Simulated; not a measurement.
**YPt3: stress in a strained cell**

Aim: deform YPt3 (zz strain of +2 %) and compute stress, forces and field gradients with LAPW, PAW and all-electron datasets made for the crystal.

Program: an electronic-structure code. Level of theory: DFT PBEsol, scalar-relativistic. These are calculated values, not measurements.

## 1. Starting point

Symmetry: Pm-3m, No. 221, cubic system. Conventional cell: a = 4.076 Å, b = 4.076 Å, c = 4.076 Å, α = 90.00°, β = 90.00°, γ = 90.00°. Around Y (site symmetry m-3m) lie 12 Pt at 2.88 Å. Pt (site symmetry 4/mmm) has 4 Y at 2.88 Å and 8 Pt at 2.88 Å in its first shell of neighbours.

Structure file:

```xyz
4
Lattice="4.0761 0.0000 0.0000 0.0000 4.0761 0.0000 0.0000 0.0000 4.0761" Properties=species:S:1:pos:R:3 pbc="T T T"
Y     0.0000    0.0000    0.0000
Pt    0.0000    2.0381    2.0380
Pt    2.0381    0.0000    2.0380
Pt    2.0381    2.0381    0.0000
```

Atoms are numbered in the order of the input: Y1, Pt2, Pt3, Pt4.

## 2. The deformed structure

Space group Pm-3m before, P4/mmm after.

## 3. All-electron LAPW

Input file input.yaml:

```yaml
crystal:
  lattice:
    - [4.0761, 0.0, 0.0]
    - [0.0, 4.0761, 0.0]
    - [0.0, 0.0, 4.157622]
  atoms:
    - { symbol: "Y", position: [0.0, 0.0, 0.0] }
    - { symbol: Pt, position: [0.0, 0.5, 0.5] }
    - { symbol: Pt, position: [0.5, 0.0, 0.5] }
    - { symbol: Pt, position: [0.5, 0.5, 0.0] }
kpoints:
  mp_grid: { grid: [8, 8, 8] }
  band_path:
    path:
      - [0.0, 0.0, 0.0]
      - [0.0, 0.5, 0.0]
      - [0.5, 0.5, 0.0]
      - [0.0, 0.0, 0.0]
      - [0.0, 0.0, 0.5]
      - [0.0, 0.5, 0.5]
      - [0.5, 0.5, 0.5]
      - [0.0, 0.0, 0.5]
      - [0.0, 0.5, 0.0]
    npoints: 5
scf:
  occupations: { method: fermi_dirac, width: 0.08 }
hamiltonian:
  xc: pbesol
  pseudopotentials: { kind: all_electron, lapw: { basis_error: 0.0005 } }
output:
  forces: true
  stress: true
  eigenvalues: true
```

The run is started by

```sh
$ dft run input.yaml --threads 1 --pin off --max-ram 4096MiB --backend cpu --events-out ev --progress --plain --runs-dir out
```

The program printed:

```text
LAPW: plane waves up to 8.345 Å⁻¹, error target 5.0e-4 eV per atom; small_component_spin mean_spin; Y in spheres of 1.441 Å, 29 of its electrons in bands, Dirac shells []; Pt in spheres of 1.441 Å, 42 of its electrons in bands, Dirac shells []
Engine: dft
Pseudopotentials: kind: all_electron
Pseudopotential: Y, LAPW, valence charge 29, Koelling and Harmon's equation, gaussian nucleus
Pseudopotential: Pt, LAPW, valence charge 42, Koelling and Harmon's equation, gaussian nucleus
Functional definition: PBEsol
  exchange = pbesol_x
  correlation = pbesol_c
Crystal: 4 atoms, lattice volume = 69.077 Å³
Basis set: ecut = 265.32218596728006 eV, 707 PW (Γ), exchange–correlation at level 2
Bands: 93, of which v1, the nominal top of the filled ones, is band 78 counted from 1 (77 counted from 0)
Symmetry: 16 space group operations
Space group: P4/mmm (ITA 123), of the structure as read, at distance tolerance 4.1e-5 Å
k-points: 75 of 512
Non-local potential: Y, projectors of the file, none
Non-local potential: Pt, projectors of the file, none
Initial density: superposition of atomic densities (chi_scale 0.1, normalization cell, long waves kept (reshape's long-wave potential 0.00 eV rms))
Initial wavefunctions: plane waves of lowest kinetic energy (no species holds an atomic orbital)
Functional: x = pbesol(κ = 0.804, μ = 0.12345679012345678), c = pbesol(β = 0.046)
iter 1 solved again at ethr=1.73e-3 eV; its pass at ethr=1.00e-1 eV (dr2=2.68e0 eV) is discarded
SCF iter   1: F=—  HF=-1594526.594831 eV  |F-HF|=—  |Δ(HF+E_count)|=         —  Δρ=4.52e-2  dr2=2.68e0  ethr=1.73e-3  ⟨swp⟩=2.0  Hψ=42172  notcnv=0
preconditioner: auto → Kerker (q_TF=auto, 3.122 Å⁻¹)  [metal: Δε(μ)=0.018 eV  Ē_g=13.788 eV  σ=0.080 eV  W_gap=0.06  n_scr=32 (ndim 8)  ℏωp=27.9 eV  f_vac=0.002  D(μ)=2.21/eV (n_scr^D=18)]
SCF iter   2: F=—  HF=-1594525.232459 eV  |F-HF|=—  |Δ(HF+E_count)|=    1.36e0  Δρ=2.16e-2  dr2=5.98e-1  ethr=1.73e-3  ⟨swp⟩=2.9  Hψ=20613  notcnv=0
SCF iter   3: F=—  HF=-1594524.155680 eV  |F-HF|=—  |Δ(HF+E_count)|=    1.08e0  Δρ=8.71e-3  dr2=6.48e-2  ethr=3.86e-4  ⟨swp⟩=2.0  Hψ=21406  notcnv=0
SCF iter   4: F=—  HF=-1594524.130524 eV  |F-HF|=—  |Δ(HF+E_count)|=         —  Δρ=3.65e-3  dr2=1.37e-2  ethr=4.18e-5  ⟨swp⟩=2.0  Hψ=20543  notcnv=0
the basis was enlarged: its passes take 1.9 MiB over the memory plan, 1 of 1 planned eigensolver slots
SCF iter   5: F=—  HF=-1594524.125745 eV  |F-HF|=—  |Δ(HF+E_count)|=   4.78e-3  Δρ=2.42e-3  dr2=7.28e-3  ethr=8.82e-6  ⟨swp⟩=2.0  Hψ=20542  notcnv=0
SCF iter   6: F=—  HF=-1594524.127259 eV  |F-HF|=—  |Δ(HF+E_count)|=   1.51e-3  Δρ=1.82e-3  dr2=5.54e-3  ethr=4.70e-6  ⟨swp⟩=2.0  Hψ=20525  notcnv=0  recentre
iter 7 solved again at ethr=2.52e-7 eV; its pass at ethr=3.57e-6 eV (dr2=3.91e-4 eV) is discarded
SCF iter   7: F=—  HF=-1594524.124662 eV  |F-HF|=—  |Δ(HF+E_count)|=   2.60e-3  Δρ=5.65e-4  dr2=3.91e-4  ethr=2.52e-7  ⟨swp⟩=2.0  Hψ=33620  notcnv=0
SCF iter   8: F=—  HF=-1594524.124528 eV  |F-HF|=—  |Δ(HF+E_count)|=   1.33e-4  Δρ=3.08e-4  dr2=5.03e-5  ethr=2.52e-7  ⟨swp⟩=2.0  Hψ=20545  notcnv=0
SCF iter   9: F=—  HF=-1594524.124530 eV  |F-HF|=—  |Δ(HF+E_count)|=   1.33e-6  Δρ=1.13e-4  dr2=6.90e-6  ethr=3.24e-8  ⟨swp⟩=2.0  Hψ=20542  notcnv=0
SCF iter  10: F=—  HF=-1594524.124531 eV  |F-HF|=—  |Δ(HF+E_count)|=   1.18e-6  Δρ=2.02e-5  dr2=3.16e-7  ethr=4.45e-9  ⟨swp⟩=2.0  Hψ=20541  notcnv=0
SCF iter  11: F=-1594524.124531 eV  HF=-1594524.124531 eV  |F-HF|=1.06e-7  |Δ(HF+E_count)|=   5.36e-8  Δρ=8.26e-6  dr2=5.99e-8  ethr=2.04e-10  ⟨swp⟩=2.0  Hψ=20541  notcnv=0
SCF 1 converged in 11 iterations: F = -1594524.124531 eV  dr2 = 5.99e-8
NSCF: frozen V_eff on 41 k-points
SCF converged after 11 iterations
Free energy (F): -1594524.124531 eV
Harris-Foulkes:  -1594524.124531 eV  (|F-HF|=1.06e-7)
Internal energy: -1594524.058884 eV  (E = F + TS)
E sigma→0 (E₀):  -1594524.091708 eV
Entropy (-TS):   -0.065646 eV (-16.412 meV/atom)
Fermi energy:    23.503590 eV
--- Per-component energies (eV) ---
  E_band       = -13907.432050
  E_kinetic    = 1800967.523440
  E_xc         = -31593.174124
  E_electrostatic = -3363898.408201  (all electrons and nuclei)
  E_smearing   = -0.065646  (= −TS)
  E_closure    = 0.000000  (closes the sum)
  E_atoms      = -1594494.325719  (free atoms, spherical and without spin; not in F)
  Σ components = -1594524.124531   (vs F -1594524.124531, Δ=0.00e0)
  Basis errors (estimates in eV, not in F): energy 9.9e-5 per atom: plane waves 7.6e-5 (3.9e-5 summed), levels above the bands 9.7e-75, relativity 6.8e-9, radial functions 2.3e-5, core shells 2.9e-8; eigenvalues (radial functions only) 5.1e-7; not estimated: angular momenta, meshes, grids; target (lapw.basis_error) 5.0e-4; muffin-tin radii Y 1.441 Å, Pt 1.441 Å
--- Forces (eV/Å), atoms counted from 1 ---
  atom   1  Y     -0.00000000     0.00000000     0.00000000
  atom   2  Pt    -0.00000000    -0.00000000     0.00000000
  atom   3  Pt     0.00000000    -0.00000000     0.00000000
  atom   4  Pt    -0.00000000     0.00000000     0.00000000
  max |Σ_I F_I| component: 3.55e-30 eV/Å
--- Stress (GPa, compression-positive) ---
       -4.488885       0.000000       0.000000
        0.000000      -4.488885       0.000000
        0.000000       0.000000      -6.597725
  P = ⅓ Tr σ = -5.1918 GPa (-51.918 kbar)
--- Band table (eV; the first three rows and the last of 75) ---
  k-point 0: bands = ["-337.8190", "-279.1156", "-279.1093", "-279.1093", "-279.1087", "-279.1087", "-279.1084", "-279.1084", "-279.1030", "-279.1030", "-279.0979", "-279.0891", "-279.0891", "-279.0538", "-279.0484", "-279.0484", "-255.7671", "-255.7671", "-255.7660", "-120.6415", "-120.6403", "-120.6392", "-120.6388", "-120.6388", "-74.4992", "-74.4840", "-74.4783", "-43.0719", "-43.0691", "-43.0691", "-43.0601", "-43.0563", "-43.0556", "-43.0479", "-43.0479", "-43.0400", "-43.0395", "-43.0395", "-43.0395", "-43.0296", "-43.0296", "-43.0273", "-43.0273", "-43.0219", "-43.0217", "-43.0110", "-43.0057", "-43.0057", "-28.7767", "-28.7767", "-28.7741", "-28.6595", "-28.6595", "-28.6463", "-28.5828", "-28.5798", "-28.5798", "-17.7037", "2.1655", "2.1688", "2.1688", "15.2511", "17.8869", "17.9141", "18.1082", "18.3588", "18.3588", "18.3588", "20.8629", "21.0270", "21.0270", "22.4398", "22.6257", "23.3960", "23.8028", "23.8028", "23.9412", "26.0686", "26.4013", "26.4013", "27.3233", "27.5488", "30.0590", "30.0590", "30.2122", "33.2517", "33.4386", "33.4771", "33.4901", "33.4901", "36.0965", "36.5742", "36.8988"]
  k-point 1: bands = ["-337.8190", "-279.1156", "-279.1093", "-279.1093", "-279.1087", "-279.1087", "-279.1084", "-279.1084", "-279.1030", "-279.1030", "-279.0979", "-279.0891", "-279.0891", "-279.0538", "-279.0484", "-279.0484", "-255.7671", "-255.7671", "-255.7660", "-120.6415", "-120.6403", "-120.6392", "-120.6388", "-120.6388", "-74.4986", "-74.4845", "-74.4783", "-43.0719", "-43.0691", "-43.0691", "-43.0601", "-43.0563", "-43.0556", "-43.0479", "-43.0479", "-43.0400", "-43.0395", "-43.0395", "-43.0395", "-43.0296", "-43.0296", "-43.0273", "-43.0273", "-43.0219", "-43.0217", "-43.0110", "-43.0057", "-43.0057", "-28.7728", "-28.7728", "-28.7672", "-28.6611", "-28.6611", "-28.6465", "-28.5905", "-28.5822", "-28.5822", "-17.7022", "2.1411", "2.1655", "2.1655", "15.4484", "17.9860", "18.0615", "18.2166", "18.4217", "18.4808", "18.4808", "20.7666", "21.0933", "21.0933", "22.3071", "22.6289", "23.2436", "23.3005", "23.3005", "23.9416", "24.8356", "26.5999", "26.5999", "27.4847", "27.9279", "30.0069", "30.0069", "30.1648", "31.5422", "33.9061", "33.9061", "33.9267", "35.3798", "35.9687", "36.5370", "37.0116"]
  k-point 2: bands = ["-337.8190", "-279.1156", "-279.1093", "-279.1093", "-279.1087", "-279.1087", "-279.1084", "-279.1084", "-279.1030", "-279.1030", "-279.0979", "-279.0891", "-279.0891", "-279.0538", "-279.0484", "-279.0484", "-255.7671", "-255.7671", "-255.7660", "-120.6415", "-120.6403", "-120.6392", "-120.6388", "-120.6388", "-74.4970", "-74.4862", "-74.4783", "-43.0719", "-43.0691", "-43.0691", "-43.0601", "-43.0563", "-43.0556", "-43.0479", "-43.0479", "-43.0400", "-43.0396", "-43.0395", "-43.0395", "-43.0296", "-43.0296", "-43.0273", "-43.0273", "-43.0219", "-43.0217", "-43.0110", "-43.0057", "-43.0057", "-28.7623", "-28.7623", "-28.7473", "-28.6660", "-28.6660", "-28.6470", "-28.6121", "-28.5878", "-28.5878", "-17.6985", "2.0829", "2.1576", "2.1576", "16.0093", "18.2123", "18.4765", "18.5158", "18.5974", "18.8394", "18.8394", "20.5111", "21.2401", "21.2401", "21.9447", "22.3536", "22.3536", "22.5398", "22.8923", "23.0852", "23.9424", "26.5009", "26.5009", "27.3009", "28.0825", "30.0617", "30.2724", "30.4804", "30.4804", "34.3309", "34.3309", "34.4770", "35.5741", "37.1831", "37.4465", "37.6569"]
  k-point 74: bands = ["-337.8190", "-279.1156", "-279.1093", "-279.1093", "-279.1087", "-279.1087", "-279.1084", "-279.1084", "-279.1030", "-279.1030", "-279.0979", "-279.0891", "-279.0891", "-279.0538", "-279.0484", "-279.0484", "-255.7671", "-255.7671", "-255.7660", "-120.6415", "-120.6403", "-120.6392", "-120.6388", "-120.6388", "-74.4924", "-74.4845", "-74.4845", "-43.0721", "-43.0699", "-43.0681", "-43.0600", "-43.0559", "-43.0559", "-43.0479", "-43.0479", "-43.0398", "-43.0398", "-43.0397", "-43.0393", "-43.0296", "-43.0296", "-43.0282", "-43.0265", "-43.0217", "-43.0217", "-43.0111", "-43.0060", "-43.0054", "-28.8377", "-28.7583", "-28.7513", "-28.7513", "-28.6037", "-28.5901", "-28.5901", "-28.5858", "-28.5793", "-17.6904", "2.0832", "2.0832", "2.1007", "17.5437", "17.5437", "17.5490", "18.5409", "20.1690", "20.1690", "20.3023", "20.9180", "21.0233", "21.0233", "21.3677", "21.5631", "23.2820", "23.4132", "23.4839", "23.4839", "24.7289", "24.7922", "24.7922", "26.0055", "26.1656", "26.1656", "29.4842", "29.5543", "32.7032", "32.7032", "32.9464", "34.5120", "36.6989", "36.6989", "36.8078", "37.1248"]
```

Wall time 97 s (1 thread of Intel Xeon 6975P-C (Granite Rapids), shared host); peak memory 1.2 GiB.

This run gives: pressure -5.19 GPa; no gap.

## 4. Frozen-core PAW

Input file input.yaml:

```yaml
crystal:
  lattice:
    - [4.0761, 0.0, 0.0]
    - [0.0, 4.0761, 0.0]
    - [0.0, 0.0, 4.157622]
  atoms:
    - { symbol: "Y", position: [0.0, 0.0, 0.0] }
    - { symbol: Pt, position: [0.0, 0.5, 0.5] }
    - { symbol: Pt, position: [0.5, 0.0, 0.5] }
    - { symbol: Pt, position: [0.5, 0.5, 0.0] }
kpoints:
  mp_grid: { grid: [8, 8, 8] }
scf:
  occupations: { method: fermi_dirac, width: 0.08 }
hamiltonian:
  xc: pbesol
  pseudopotentials: { kind: paw }
output:
  forces: true
  stress: true
  eigenvalues: true
  efg: { contact_densities: true }
```

The run is started by

```sh
$ dft run input.yaml --threads 1 --pin off --max-ram 4096MiB --backend cpu --events-out ev --progress --plain --runs-dir out
```

The program printed:

```text
Y, Pt: output.efg is read without spin–orbit coupling, which moves field gradients at and beside such atoms by some per cent and up to a factor of two; PAW files take it under magnetization.noncollinear and magnetization.spin_orbit
Engine: dft
Pseudopotentials: kind: paw
Pseudopotential: Y, paw, valence charge 11, recommended cutoff 420 eV (normal)
Pseudopotential: Pt, paw, valence charge 18, recommended cutoff 420 eV (normal)
Functional definition: PBEsol
  exchange = pbesol_x
  correlation = pbesol_c
Crystal: 4 atoms, lattice volume = 69.077 Å³
Basis set: ecut = 420 eV, 1357 PW (Γ), exchange–correlation on 60×60×60 points (8 copies of the dense FFT grid, shifted against one another)
Bands: 39, of which v1, the nominal top of the filled ones, is band 33 counted from 1 (32 counted from 0)
Symmetry: 16 space group operations
Space group: P4/mmm (ITA 123), of the structure as read, at distance tolerance 4.1e-5 Å
k-points: 75 of 512
Non-local potential: Y, projectors of the file, l = 0: 3, l = 1: 2, l = 2: 2, l = 3: 1
Non-local potential: Pt, projectors of the file, l = 0: 3, l = 1: 2, l = 2: 2, l = 3: 1
PAW form: soft (Blöchl's): semilocal exchange-correlation on the pseudo side does not see the compensation charge
PAW frozen core: Y, regenerated for the run's functional, and the local potential with it (the file was generated under x = pbe(κ = 0.804, μ = 0.2195149727645171), c = pbe(β = 0.06672455060314922))
PAW frozen core: Pt, regenerated for the run's functional, and the local potential with it (the file was generated under x = pbe(κ = 0.804, μ = 0.2195149727645171), c = pbe(β = 0.06672455060314922))
PAW one-centre angular grid: Y, 590 points (default); XC on 64 Gauss nodes
PAW one-centre angular grid: Pt, 590 points (default); XC on 64 Gauss nodes
Initial density: superposition of atomic densities (neutral atoms: chi_scale 0, normalization atom), corrected by the library's trained network
Initial wavefunctions: pseudopotential atomic-orbital guess
Functional: x = pbesol(κ = 0.804, μ = 0.12345679012345678), c = pbesol(β = 0.046)
SCF iter   1: F=—  HF=-40950.477047 eV  |F-HF|=—  |Δ(HF+E_count)|=         —  Δρ=6.53e-3  dr2=3.71e-2  ethr=1.77e-3  ⟨swp⟩=5.5  Hψ=9719  notcnv=0
preconditioner: auto → Kerker (q_TF=auto, 2.701 Å⁻¹)  [metal: Δε(μ)=0.005 eV  Ē_g=9.444 eV  σ=0.080 eV  W_gap=0.02  n_scr=26 (ndim 8)  ℏωp=27.9 eV  f_vac=0.000  D(μ)=3.29/eV (n_scr^D=26)]
SCF iter   2: F=—  HF=-40950.473896 eV  |F-HF|=—  |Δ(HF+E_count)|=   3.15e-3  Δρ=3.31e-3  dr2=1.03e-2  ethr=5.71e-5  ⟨swp⟩=1.7  Hψ=3897  notcnv=0
SCF iter   3: F=—  HF=-40950.472118 eV  |F-HF|=—  |Δ(HF+E_count)|=   1.78e-3  Δρ=5.97e-4  dr2=4.19e-4  ethr=1.58e-5  ⟨swp⟩=2.0  Hψ=3620  notcnv=0
SCF iter   4: F=—  HF=-40950.472020 eV  |F-HF|=—  |Δ(HF+E_count)|=   9.80e-5  Δρ=1.50e-4  dr2=3.97e-5  ethr=6.45e-7  ⟨swp⟩=2.3  Hψ=4089  notcnv=0
SCF iter   5: F=—  HF=-40950.472012 eV  |F-HF|=—  |Δ(HF+E_count)|=   8.03e-6  Δρ=4.08e-5  dr2=8.94e-7  ethr=6.10e-8  ⟨swp⟩=2.0  Hψ=4018  notcnv=0
SCF iter   6: F=-40950.472012 eV  HF=-40950.472012 eV  |F-HF|=2.04e-8  |Δ(HF+E_count)|=   2.03e-7  Δρ=8.40e-6  dr2=4.45e-8  ethr=1.54e-10  ⟨swp⟩=6.5  Hψ=11224  notcnv=0
SCF 1 converged in 6 iterations: F = -40950.472012 eV  dr2 = 4.45e-8
SCF converged after 6 iterations
Free energy (F): -40950.472012 eV
Harris-Foulkes:  -40950.472012 eV  (|F-HF|=2.04e-8)
Internal energy: -40950.406432 eV  (E = F + TS)
E sigma→0 (E₀):  -40950.439222 eV
Entropy (-TS):   -0.065580 eV (-16.395 meV/atom)
Fermi energy:    19.212175 eV
--- Per-component energies (eV) ---
  E_band       = -589.468784
  E_kinetic    = 2223.485708
  E_local      = -5592.410381  (includes V_loc(G=0)·N_el)
  E_nonlocal   = 660.114330
  E_hartree    = 2078.941819
  E_xc         = -955.350267
  E_vxc        = -1108.827246  (∫ρ·V_xc dr)
  E_paw        = -30723.148837  (= ΣΔE_a)
  E_vpaw       = -929.701125  (= ΣTr[D̂ρ^β])
  E_aug_tail   = 0.000589  (compensation charges beyond the density's cutoff)
  E_ewald      = -8643.049109
  E_core_change = 1.009716  (= ΣΔE_core)
  E_smearing   = -0.065580  (= −TS)
  E_closure    = 0.000000  (closes the sum)
  Σ components = -40950.472012   (vs F -40950.472012, Δ=0.00e0)
--- Forces (eV/Å), atoms counted from 1 ---
  atom   1  Y      0.00000000     0.00000000     0.00000000
  atom   2  Pt     0.00000000    -0.00000000     0.00000000
  atom   3  Pt     0.00000000    -0.00000000     0.00000000
  atom   4  Pt     0.00000000     0.00000000     0.00000000
  max |Σ_I F_I| component: 8.24e-29 eV/Å
--- Stress (GPa, compression-positive) ---
       -4.481269       0.000000       0.000000
        0.000000      -4.481269       0.000000
        0.000000       0.000000      -6.588477
  P = ⅓ Tr σ = -5.1837 GPa (-51.837 kbar)
--- PAW observables at the nuclei: V_zz in 10²¹ V/m², potentials from the cell's mean, atoms counted from 1 ---
  atom   1  Y  V_zz =    -0.094707   η = 0.0000   by run symmetry: allowed
            electrostatic potential = -5728.791706 V   contact ρ = 443161.789241 e/Å³
  atom   2  Pt V_zz =    -6.071636   η = 0.1285   by run symmetry: allowed
            electrostatic potential = -16124.345906 V   contact ρ = 12069379.236579 e/Å³
  atom   3  Pt V_zz =    -6.071636   η = 0.1285   by run symmetry: allowed
            electrostatic potential = -16124.345906 V   contact ρ = 12069379.236579 e/Å³
  atom   4  Pt V_zz =    -7.506271   η = 0.0000   by run symmetry: allowed
            electrostatic potential = -16124.345364 V   contact ρ = 12069383.278475 e/Å³
--- Band table (eV; the first three rows and the last of 75) ---
  k-point 0: bands = ["-78.7984", "-78.7832", "-78.7777", "-33.0755", "-33.0755", "-33.0724", "-32.9594", "-32.9594", "-32.9460", "-32.8813", "-32.8787", "-32.8787", "-21.9953", "-2.1269", "-2.1236", "-2.1236", "10.9621", "13.5966", "13.6237", "13.8191", "14.0684", "14.0686", "14.0686", "16.5710", "16.7352", "16.7352", "18.1490", "18.3348", "19.1032", "19.5107", "19.5107", "19.6489", "21.7802", "22.1129", "22.1129", "23.0315", "23.2568", "25.7658", "25.7658"]
  k-point 1: bands = ["-78.7978", "-78.7838", "-78.7777", "-33.0716", "-33.0716", "-33.0655", "-32.9610", "-32.9610", "-32.9463", "-32.8890", "-32.8810", "-32.8810", "-21.9938", "-2.1514", "-2.1269", "-2.1269", "11.1594", "13.6957", "13.7710", "13.9275", "14.1313", "14.1905", "14.1905", "16.4747", "16.8014", "16.8014", "18.0165", "18.3381", "18.9509", "19.0090", "19.0090", "19.6492", "20.5467", "22.3106", "22.3106", "23.1927", "23.6365", "25.7148", "25.7148"]
  k-point 2: bands = ["-78.7962", "-78.7854", "-78.7777", "-33.0612", "-33.0612", "-33.0456", "-32.9658", "-32.9658", "-32.9468", "-32.9106", "-32.8867", "-32.8867", "-21.9901", "-2.2096", "-2.1348", "-2.1348", "11.7204", "13.9221", "14.1860", "14.2265", "14.3071", "14.5491", "14.5491", "16.2196", "16.9483", "16.9483", "17.6542", "18.0626", "18.0626", "18.2489", "18.6003", "18.7962", "19.6501", "22.2104", "22.2104", "23.0088", "23.7914", "25.7691", "25.9841"]
  k-point 74: bands = ["-78.7914", "-78.7839", "-78.7839", "-33.1351", "-33.0583", "-33.0510", "-33.0510", "-32.9010", "-32.8900", "-32.8900", "-32.8836", "-32.8794", "-21.9819", "-2.2093", "-2.2093", "-2.1918", "13.2544", "13.2544", "13.2598", "14.2500", "15.8772", "15.8772", "16.0104", "16.6276", "16.7328", "16.7328", "17.0756", "17.2710", "18.9941", "19.1208", "19.1914", "19.1914", "20.4392", "20.5024", "20.5024", "21.7143", "21.8743", "21.8743", "25.1905"]
```

It took 5.8 s on 1 thread of Intel Xeon 6975P-C (Granite Rapids), shared host; peak memory 0.55 GiB.

In short: pressure -5.18 GPa; no gap; Vzz Y1 -0.09 (η = 0.00), Pt2 -6.07 (η = 0.13), Pt4 -7.51 (η = 0.00) (10²¹ V/m²).

(Continued in part 2 of 2.)
